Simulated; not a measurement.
**FGeH₃OSi: trial inputs and their diagnosis**

Aim: try 3 inputs for FGeH₃OSi as typed, read how each ends, and find what has to change.

Program: an electronic-structure code, Gaussian basis. Level of theory: the settings change from run to run. These are calculated values, not measurements.

### Step 1. The relaxed structure

The structure was relaxed beforehand with PBE0-D4 in a triple-zeta def2 set.

SMILES `[F][Ge][O][SiH3]`, 7 atoms, charge 0, spin multiplicity 1.

Atoms are counted from 1 here; the program's logs count them from 0.

Bond lengths: F1–Ge2 1.764 Å, Ge2–O3 1.767 Å, O3–Si4 1.653 Å, Si4–H5 1.484 Å, Si4–H6 1.485 Å, Si4–H7 1.485 Å. Angles: F1–Ge2–O3 97.7°, Ge2–O3–Si4 137.3°, O3–Si4–H5 107.6°, O3–Si4–H6 110.5°, O3–Si4–H7 110.5°, H5–Si4–H6 109.3°, H5–Si4–H7 109.3°, H6–Si4–H7 109.5°.

### Step 2. Attempt 1

Input file in.yaml:

```yaml
crystal:
  periodic: [false, false, false]
  atoms:
    - {symbol: F, position_ang: [0.890026, -1.599508, 1.603397]}
    - {symbol: Ge, position_ang: [-0.347298, -2.244761, 0.524792]}
    - {symbol: O, position_ang: [-0.643985, -0.769820, -0.402737]}
    - {symbol: Si, position_ang: [-0.078482, 0.783745, -0.427166]}
    - {symbol: H, position_ang: [-0.796317, 1.505014, -1.507400]}
    - {symbol: H, position_ang: [-0.342184, 1.454231, 0.871234]}
    - {symbol: H, position_ang: [1.379539, 0.802998, -0.707721]}
basis:
  gaussian: {orbitals: def2-mTZVPP, final_grid: {core_spheres: 1, valence_spheres: 1, degree: 1}}
magnetization: {spin_polarized: true, initial_magnetization: 0}
hamiltonian: {xc: {name: wB97M-V}}
output: {forces: true}
```

Started as:

```console
> dft run in.yaml --threads 4 --pin off --events-out ev --progress --plain --max-ram 10444MiB
```

Standard output:

```text
Functional definition: wB97M-V
  name "wB97M-V"
  cite "Mardirossian & Head-Gordon, J. Chem. Phys. 144, 214110 (2016) doi:10.1063/1.4952647"
  cite "Becke, J. Chem. Phys. 107, 8554 (1997) doi:10.1063/1.475007"
  cite "Vydrov & Van Voorhis, J. Chem. Phys. 133, 244103 (2010) doi:10.1063/1.3521275"
  # Of w^i u^j: cxij and so on, Table III.
  parameter omega = 0.3/bohr
  parameter cx = 0.15
  parameter cx01 = 1.007
  parameter cx10 = 0.259
  parameter css00 = 0.443
  parameter css04 = -1.437
  parameter css10 = -4.535
  parameter css20 = -3.390
  parameter css43 = 4.278
  parameter cos00 = 1.000
  parameter cos10 = 1.358
  parameter cos20 = 2.924
  parameter cos21 = -8.812
  parameter cos60 = -1.390
  parameter cos61 = 9.142
  parameter b = 6.0
  parameter c = 0.01
  gx(w, u) = 1 - cx + cx01*u + cx10*w
  gss(w, u) = css00 + css04*u^4 + css10*w + css20*w^2 + css43*w^4*u^3
  gos(w, u) = cos00 + cos10*w + (cos20 + cos21*u)*w^2 + (cos60 + cos61*u)*w^6
  exchange = spin_sum(e_x_unif_sr(omega)*gx(b97_w, b97_u_x)) + cx*exact_x_sr(omega) + exact_x_lr(omega)
  correlation = spin_sum(e_c_pw_mod_same_spin*gss(b97_w, b97_u_same))
      + integral(e_c_pw_mod_opposite_spin*gos(b97_w_opposite, b97_u_opposite)) + vv10(b, c)
1158 factors; integrals over basis functions are off by at most 1.6e-3 eV
330 factors; integrals over basis functions are off by at most 4.9e-6 eV
mean field evaluation 1: about -69202.2755 eV, gradient 4.4e1 eV
mean field evaluation 2: about -69196.9626 eV, gradient 6.1e1 eV
mean field evaluation 4: about -69208.4936 eV, gradient 3.0e0 eV
mean field evaluation 8: about -69193.8617 eV, gradient 1.7e2 eV
mean field evaluation 16: about -69230.3802 eV, gradient 1.4e-1 eV
mean field -69230.38070264 eV, -2544.1695647844 hartree, gradient 6.6e-5 eV, S^2 0.000000; 0 other end points of the search recorded, 0 dependent functions left out
the calculation of the forces begins
reference -69230.38089114 eV, -2544.1695717119 hartree; 33, 33 occupied and 93, 93 virtual orbitals, 1158 factors
Total energy: -69230.38089114 eV, -2544.1695717119 hartree
Atom 0 at     0.890026    -1.599508     1.603397 Å, force   -10.054520    -5.641911    -8.649928 eV/Å
Atom 1 at    -0.347298    -2.244761     0.524792 Å, force     7.360671    10.558571     3.717433 eV/Å
Atom 2 at    -0.643985    -0.769820    -0.402737 Å, force     6.821792     0.684302     7.124546 eV/Å
Atom 3 at    -0.078482     0.783745    -0.427166 Å, force    -0.026299    -2.790448     1.118672 eV/Å
Atom 4 at    -0.796317     1.505014    -1.507400 Å, force     0.684218    -0.184597     0.828993 eV/Å
Atom 5 at    -0.342184     1.454231     0.871234 Å, force    -2.801088    -1.182189    -1.727809 eV/Å
Atom 6 at     1.379539     0.802998    -0.707721 Å, force    -1.984774    -1.443729    -2.411908 eV/Å
Dipole moment:    -0.115267    -0.025110    -0.115869 e Å
```

Run time: 10 s. Hardware: 4 threads of Arm Neoverse V1, shared host; peak memory 0.48 GiB.

Diagnosis: It ended without an error, which proves nothing about the input. The integration grid is far too coarse. Its energy carries the error of the grid. To mend it, drop final_grid and take the default grid.

### Step 3. Attempt 2

Input file in.yaml:

```yaml
crystal:
  periodic: [false, false, false]
  atoms:
    - {symbol: F, position_ang: [1.958057, -3.518918, 3.527472]}
    - {symbol: Ge, position_ang: [-0.764055, -4.938475, 1.154542]}
    - {symbol: O, position_ang: [-1.416767, -1.693603, -0.886021]}
    - {symbol: Si, position_ang: [-0.172661, 1.724239, -0.939766]}
    - {symbol: H, position_ang: [-1.751897, 3.311031, -3.316280]}
    - {symbol: H, position_ang: [-0.752805, 3.199307, 1.916715]}
    - {symbol: H, position_ang: [3.034985, 1.766597, -1.556985]}
basis:
  gaussian: {orbitals: def2-mTZVP}
magnetization: {spin_polarized: true, initial_magnetization: 2}
hamiltonian: {xc: {name: r2SCAN0}, dispersion: d4}
accuracy: high
```

Launched as before.

Standard output:

```text
Functional definition: r2SCAN0
  name "r2SCAN0"
  cite "Bursch, Neugebauer, Ehlert & Grimme, J. Chem. Phys. 156, 134105 (2022) doi:10.1063/5.0086040"
  cite "Furness, Kaplan, Ning, Perdew & Sun, J. Phys. Chem. Lett. 11, 8208 (2020) doi:10.1021/acs.jpclett.0c02405"
  cite "Furness, Kaplan, Ning, Perdew & Sun, J. Phys. Chem. Lett. 11, 9248 (2020) doi:10.1021/acs.jpclett.0c03077"
  parent r2scan
  parameter a = 0.25
  parameter k0 = 0.174
  parameter k1 = 0.065
  parameter a1 = 4.9479
  exchange = (1 - a)*r2scan_x(k0 = k0, k1 = k1, a1 = a1) + a*exact_x
  correlation = r2scan_c
1776 factors; integrals over basis functions are off by at most 6.2e-7 eV
mean field evaluation 1: about -69146.2282 eV, gradient 7.3e1 eV
mean field evaluation 2: about -68522.0331 eV, gradient 1.6e2 eV
mean field evaluation 4: about -69170.5892 eV, gradient 3.5e1 eV
mean field evaluation 8: about -69170.5893 eV, gradient 3.5e1 eV
mean field evaluation 16: about -69186.0435 eV, gradient 2.9e-1 eV
mean field evaluation 32: about -69153.2341 eV, gradient 7.0e1 eV
mean field evaluation 64: about -69185.9762 eV, gradient 2.9e-2 eV
Error: SIGTERM received: run cancelled behind 69 evaluations of the mean field
```

Run time: 91 s. Hardware: 4 threads of Arm Neoverse V1, shared host.

Diagnosis: The run hit its time limit. The geometry is stretched to more than twice its size. The shortest distance is 3.26 Å (Si4–H5), against 1.48 Å in the relaxed molecule. It also asks for charge 0 and multiplicity 3, another species or state than the molecule above. Cure: use the relaxed coordinates, and set charge and spin to those of the species named.

### Step 4. Attempt 3

Input file in.yaml:

```yaml
crystal:
  periodic: [true, true, true]
  atoms:
    - {symbol: F, position_ang: [0.890026, -1.599508, 1.603397]}
    - {symbol: Ge, position_ang: [-0.347298, -2.244761, 0.524792]}
    - {symbol: O, position_ang: [-0.643985, -0.769820, -0.402737]}
    - {symbol: Si, position_ang: [-0.078482, 0.783745, -0.427166]}
    - {symbol: H, position_ang: [-0.796317, 1.505014, -1.507400]}
    - {symbol: H, position_ang: [-0.342184, 1.454231, 0.871234]}
    - {symbol: H, position_ang: [1.379539, 0.802998, -0.707721]}
basis:
  gaussian: {orbitals: 6-31G}
hamiltonian: {xc: {name: HF}}
correlation: {method: ccsd}
```

The command is unchanged.

Standard output:

```text
Error: YAML parse error: error: line 2 column 3: crystal: missing field `lattice` (a structure is typed as `lattice` and `atoms`, a molecule's as `atoms` in Å alone, or read from a run's directory, `checkpoint`)
 --> <input>:2:3
  |
1 | crystal:
2 |   periodic: [true, true, true]
  |   ^ crystal: missing field `lattice` (a structure is typed as `lattice` and `atoms`, a molecule's as `atoms` in Å alone, or read from a run's directory, `checkpoint`)
3 |   atoms:
4 |     - {symbol: F, position_ang: [0.890026, -1.599508, 1.603397]}
  |
```

Run time: 0.05 s. Hardware: 4 threads of Arm Neoverse V1, shared host.

Diagnosis: Refused before any calculation. The molecule is marked periodic without a cell. To mend it, set periodic to false, or give a lattice.

### Step 5. Summary

```csv
attempt,level,ended,cause,time
1,wB97M-V/def2-mTZVPP,converged,the integration grid is far too coarse,10 s
2,r2SCAN0/def2-mTZVP,timeout,the geometry is stretched to more than twice its size,91 s
3,CCSD/6-31G,refused,the molecule is marked periodic without a cell,0.05 s
```

1 converged, 1 timeout, 1 refused. A refusal costs next to no computing time. The dangerous case is the input that converges on a wrong geometry, charge, spin, basis or grid: often only a look at the input shows it.
